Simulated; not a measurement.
# AlAsH (quartet): wave-function methods side by side at a displaced geometry (v2), cc-pVDZ, part 2 of 2

Gaussian basis; cc-pVDZ, core rule «outside noble gas», up to 19 orbitals frozen. Earlier steps stand in the parts before.

**6. CISD**

in.yaml

```yaml
crystal:
  periodic: [false, false, false]
  atoms:
    - {symbol: Al, position_ang: [0.120896, -0.123342, 1.797254]}
    - {symbol: As, position_ang: [-0.043978, 0.027124, -0.681516]}
    - {symbol: H, position_ang: [0.032643, 1.285584, 2.547371]}
basis:
  gaussian: {orbitals: cc-pVDZ}
magnetization: {spin_polarized: false, initial_magnetization: 3}
correlation: {active_space: {ras: {orbitals: [3, 3, 25], electrons: 9, max_holes: 2, max_particles: 2}, fixed_orbitals: true}}
```

Launch:

```
> dft run in.yaml --threads 1 --pin off --events-out ev --progress --plain --max-ram 2393MiB
```

The log of the run:

```text
Functional definition: HF
  name "HF"
  cite "Fock, Z. Phys. 61, 126 (1930) doi:10.1007/BF01340294"
  parent pbe
  exchange = exact_x
  correlation = 0
553 factors; integrals over basis functions are off by at most 1.0e-3 eV
mean field evaluation 1: about -67391.9283 eV, gradient 6.9e0 eV
mean field evaluation 2: about -67391.9293 eV, gradient 6.9e0 eV
mean field evaluation 4: about -67392.6574 eV, gradient 1.1e0 eV
mean field evaluation 8: about -67392.6877 eV, gradient 2.8e-3 eV
mean field evaluation 16: about -67392.5497 eV, gradient 1.6e0 eV
mean field -67392.68768021 eV, -2476.6355918432 hartree, gradient 4.8e-6 eV, S^2 3.750000; 2 other end points of the search recorded, 0 dependent functions left out
reference -67392.68768021 eV, -2476.6355918432 hartree; 25, 22 occupied and 25, 28 virtual orbitals, 553 factors
state -67396.41490949 eV, -2476.7725649928 hartree
Total energy: -67396.41490949 eV, -2476.7725649928 hartree
```

Wall time 1.7 s (1 thread of Intel Xeon 6975P-C, shared host).

From the report: 39,191 determinants.

**7. CCSDT(Q) on ROHF**

Edit in.yaml of step 6 so:

```diff
@@ -9,2 +9,2 @@
 magnetization: {spin_polarized: false, initial_magnetization: 3}
-correlation: {active_space: {ras: {orbitals: [3, 3, 25], electrons: 9, max_holes: 2, max_particles: 2}, fixed_orbitals: true}}
+correlation: {method: ccsdt_q, electrons: outside_noble_gas}
```

Same command.

The log of the run:

```text
Functional definition: HF
  name "HF"
  cite "Fock, Z. Phys. 61, 126 (1930) doi:10.1007/BF01340294"
  parent pbe
  exchange = exact_x
  correlation = 0
954 factors; integrals over basis functions are off by at most 1.6e-7 eV
mean field evaluation 1: about -67391.9264 eV, gradient 6.9e0 eV
mean field evaluation 2: about -67391.9291 eV, gradient 6.9e0 eV
mean field evaluation 4: about -67392.6574 eV, gradient 1.1e0 eV
mean field evaluation 8: about -67392.6877 eV, gradient 2.8e-3 eV
mean field evaluation 16: about -67392.6842 eV, gradient 1.5e-1 eV
mean field evaluation 32: about -67390.9190 eV, gradient 7.3e-3 eV
mean field evaluation 64: about -67390.9190 eV, gradient 3.1e-3 eV
mean field evaluation 96: about -67390.9159 eV, gradient 2.8e-2 eV
mean field -67392.68772150 eV, -2476.6355933607 hartree, gradient 5.0e-6 eV, S^2 3.750000; 4 other end points of the search recorded, 0 dependent functions left out
determinant -67392.68772150 eV, -2476.6355933607 hartree, with singles and doubles -67396.63375078 eV, -2476.7806072621 hartree
determinant -67390.91903717 eV, -2476.5705954105 hartree, with singles and doubles -67394.98608926 eV, -2476.7200568180 hartree
determinant -67390.49391465 eV, -2476.5549724459 hartree, with singles and doubles -67394.78719860 eV, -2476.7127477210 hartree
19 core orbitals not correlated: weight in the atoms' cores, before any rotation towards them, 1.000 or more for the frozen orbitals, at most 0.000 for the correlated occupied ones
reference -67392.68772150 eV, -2476.6355933607 hartree; 6, 3 occupied and 25, 28 virtual orbitals, 954 factors
second order -3.06579726 eV of doubles, -0.08206847 eV of singles
cycle   1  -3.70868761 eV  change   -5.6e-1 eV  update   7.3e-2
cycle   2  -4.01110723 eV  change   -3.0e-1 eV  update   3.6e-2
cycle   3  -4.06924524 eV  change   -5.8e-2 eV  update   2.0e-2
cycle   4  -4.07715935 eV  change   -7.9e-3 eV  update   1.1e-2
cycle   5  -4.08029257 eV  change   -3.1e-3 eV  update   5.3e-3
cycle   6  -4.08068031 eV  change   -3.9e-4 eV  update   3.3e-3
cycle   7  -4.08076517 eV  change   -8.5e-5 eV  update   1.9e-3
cycle   8  -4.08229641 eV  change   -1.5e-3 eV  update   1.0e-3
cycle   9  -4.08220115 eV  change    9.5e-5 eV  update   5.3e-4
cycle  10  -4.08179030 eV  change    4.1e-4 eV  update   2.7e-4
cycle  11  -4.08188289 eV  change   -9.3e-5 eV  update   1.5e-4
cycle  12  -4.08196841 eV  change   -8.6e-5 eV  update   8.6e-5
cycle  13  -4.08200346 eV  change   -3.5e-5 eV  update   3.7e-5
cycle  14  -4.08199488 eV  change    8.6e-6 eV  update   2.0e-5
cycle  15  -4.08197675 eV  change    1.8e-5 eV  update   9.1e-6
cycle  16  -4.08197552 eV  change    1.2e-6 eV  update   3.9e-6
cycle  17  -4.08197720 eV  change   -1.7e-6 eV  update   2.1e-6
cycle  18  -4.08197827 eV  change   -1.1e-6 eV  update   1.1e-6
cycle  19  -4.08197891 eV  change   -6.4e-7 eV  update   5.8e-7
perturbative correction -0.00635885 eV, -0.0002336836 hartree
Total energy: -67396.77605927 eV, -2476.7858370026 hartree
```

It took 8.5 s on 1 thread of Intel Xeon 6975P-C, shared host; peak memory 0.26 GiB.

From the report: correlation -4.0883 eV; T1 0.032; largest double amplitude 0.04.

**8. CCSDT(Q) on UHF**

Edit in.yaml of step 7 so:

```diff
@@ -8,3 +8,3 @@
   gaussian: {orbitals: cc-pVDZ}
-magnetization: {spin_polarized: false, initial_magnetization: 3}
+magnetization: {spin_polarized: true, initial_magnetization: 3}
 correlation: {method: ccsdt_q, electrons: outside_noble_gas}
```

Launched as before.

The log of the run:

```text
Functional definition: HF
  name "HF"
  cite "Fock, Z. Phys. 61, 126 (1930) doi:10.1007/BF01340294"
  parent pbe
  exchange = exact_x
  correlation = 0
954 factors; integrals over basis functions are off by at most 1.6e-7 eV
mean field evaluation 1: about -67391.9610 eV, gradient 6.2e0 eV
mean field evaluation 2: about -67391.9640 eV, gradient 6.2e0 eV
mean field evaluation 4: about -67392.7815 eV, gradient 1.0e0 eV
mean field evaluation 8: about -67392.8366 eV, gradient 3.6e-2 eV
mean field evaluation 16: about -67392.8149 eV, gradient 4.9e-1 eV
mean field evaluation 32: about -67389.3064 eV, gradient 4.7e-1 eV
mean field evaluation 64: about -67390.7369 eV, gradient 1.5e-2 eV
mean field evaluation 96: about -67388.0839 eV, gradient 3.2e0 eV
mean field -67392.83662523 eV, -2476.6410654720 hartree, gradient 4.0e-6 eV, S^2 3.769952; 5 other end points of the search recorded, 0 dependent functions left out
determinant -67392.83662523 eV, -2476.6410654720 hartree, with singles and doubles -67396.64783350 eV, -2476.7811247923 hartree
determinant -67391.08191556 eV, -2476.5765810808 hartree, with singles and doubles -67394.99838705 eV, -2476.7205087534 hartree
determinant -67390.79208080 eV, -2476.5659298500 hartree, with singles and doubles -67394.68622946 eV, -2476.7090371737 hartree
determinant -67390.73696381 eV, -2476.5639043377 hartree, with singles and doubles -67394.78334145 eV, -2476.7126059736 hartree
19 core orbitals not correlated: weight in the atoms' cores, before any rotation towards them, 1.000 or more for the frozen orbitals, at most 0.000 for the correlated occupied ones
reference -67392.83662523 eV, -2476.6410654720 hartree; 6, 3 occupied and 25, 28 virtual orbitals, 954 factors
second order -2.99546440 eV of doubles, -0.00000000 eV of singles
cycle   1  -3.56137976 eV  change   -5.7e-1 eV  update   7.4e-2
cycle   2  -3.87282973 eV  change   -3.1e-1 eV  update   3.6e-2
cycle   3  -3.92836912 eV  change   -5.6e-2 eV  update   1.9e-2
cycle   4  -3.93759457 eV  change   -9.2e-3 eV  update   1.0e-2
cycle   5  -3.94021096 eV  change   -2.6e-3 eV  update   5.0e-3
cycle   6  -3.94098232 eV  change   -7.7e-4 eV  update   3.1e-3
cycle   7  -3.94138643 eV  change   -4.0e-4 eV  update   1.8e-3
cycle   8  -3.94252945 eV  change   -1.1e-3 eV  update   9.9e-4
cycle   9  -3.94234232 eV  change    1.9e-4 eV  update   5.2e-4
cycle  10  -3.94201998 eV  change    3.2e-4 eV  update   2.7e-4
cycle  11  -3.94213470 eV  change   -1.1e-4 eV  update   1.4e-4
cycle  12  -3.94222266 eV  change   -8.8e-5 eV  update   8.4e-5
cycle  13  -3.94224842 eV  change   -2.6e-5 eV  update   3.9e-5
cycle  14  -3.94222723 eV  change    2.1e-5 eV  update   2.1e-5
cycle  15  -3.94220387 eV  change    2.3e-5 eV  update   9.7e-6
cycle  16  -3.94220277 eV  change    1.1e-6 eV  update   4.3e-6
cycle  17  -3.94220486 eV  change   -2.1e-6 eV  update   2.4e-6
cycle  18  -3.94220635 eV  change   -1.5e-6 eV  update   1.3e-6
cycle  19  -3.94220699 eV  change   -6.3e-7 eV  update   6.7e-7
perturbative correction -0.00643119 eV, -0.0002363419 hartree
Total energy: -67396.78526341 eV, -2476.7861752485 hartree
```

Wall time 8 s (1 thread of Intel Xeon 6975P-C, shared host).

From the report: ⟨S²⟩ of the determinant 3.770 (pure quartet: 3.75); correlation -3.9486 eV; T1 0.026; largest double amplitude 0.04.

**9. The ladder**

The yardstick is UCCSDT(Q), where the cluster series has nearly closed. Rows without a time come out of other runs: HF, MP2 and CCSD of CCSD(T), CCSDT of CCSDT(Q). The times of RCCSD(T), UCCSD(T) include forces.

Differences are taken before rounding.

| method | energy from the lowest RHF (meV) | from UCCSDT(Q) (meV) | time |
| --- | --- | --- | --- |
| RHF | 0.0 | +4097.6 |  |
| UHF | -148.9 | +3948.7 |  |
| RMP2 | -3147.8 | +949.7 |  |
| UMP2 | -3144.3 | +953.2 |  |
| CISD | -3727.2 | +370.4 | 1.7 s |
| RCCSD | -3947.4 | +150.2 |  |
| UCCSD | -3961.3 | +136.3 |  |
| RCCSD(T) | -4054.0 | +43.6 | 3 s |
| UCCSD(T) | -4062.8 | +34.7 | 3.2 s |
| BCCD(T) | -4053.8 | +43.8 | 2 s |
| RCCSDT | -4082.0 | +15.6 |  |
| UCCSDT | -4091.2 | +6.4 |  |
| RCCSDT(Q) | -4088.4 | +9.2 | 8.5 s |
| UCCSDT(Q) | -4097.6 | 0 | 8 s |

Among the levels timed on like hardware and quicker than the yardstick, those that no quicker one beats, quickest first: CISD (1.7 s, +370.4 meV); BCCD(T) (2 s, +43.8 meV); RCCSD(T) (3 s, +43.6 meV); UCCSD(T) (3.2 s, +34.7 meV).

**10. Outcome**

This closing draws on all 2 parts.

```
                         quantity                                value
   UCCSDT(Q) below the RHF energy                           -4.0976 eV
              RMP2 from UCCSDT(Q)                           +949.7 meV
              UMP2 from UCCSDT(Q)                           +953.2 meV
             RCCSD from UCCSDT(Q)                           +150.2 meV
          RCCSD(T) from UCCSDT(Q)                            +43.6 meV
          UCCSD(T) from UCCSDT(Q)                            +34.7 meV
         RCCSDT(Q) from UCCSDT(Q)                             +9.2 meV
levels within 1 kcal/mol (43 meV)  UCCSD(T), RCCSDT, UCCSDT, RCCSDT(Q)
                    T1 diagnostic                                0.030
```

What this shows: RCCSD(T) misses by +43.6 meV, 1.1 % of the correlation energy. These misses are within one basis, not against nature; the frozen cores of restricted and unrestricted runs differ, which can shift their rows.

UCCSD(T) reaches 34.7 meV from the reference in 3.2 s, where UCCSDT(Q) took 8 s; the quickest level in the cost chart, CISD, takes 1.7 s and misses by 370.4 meV.
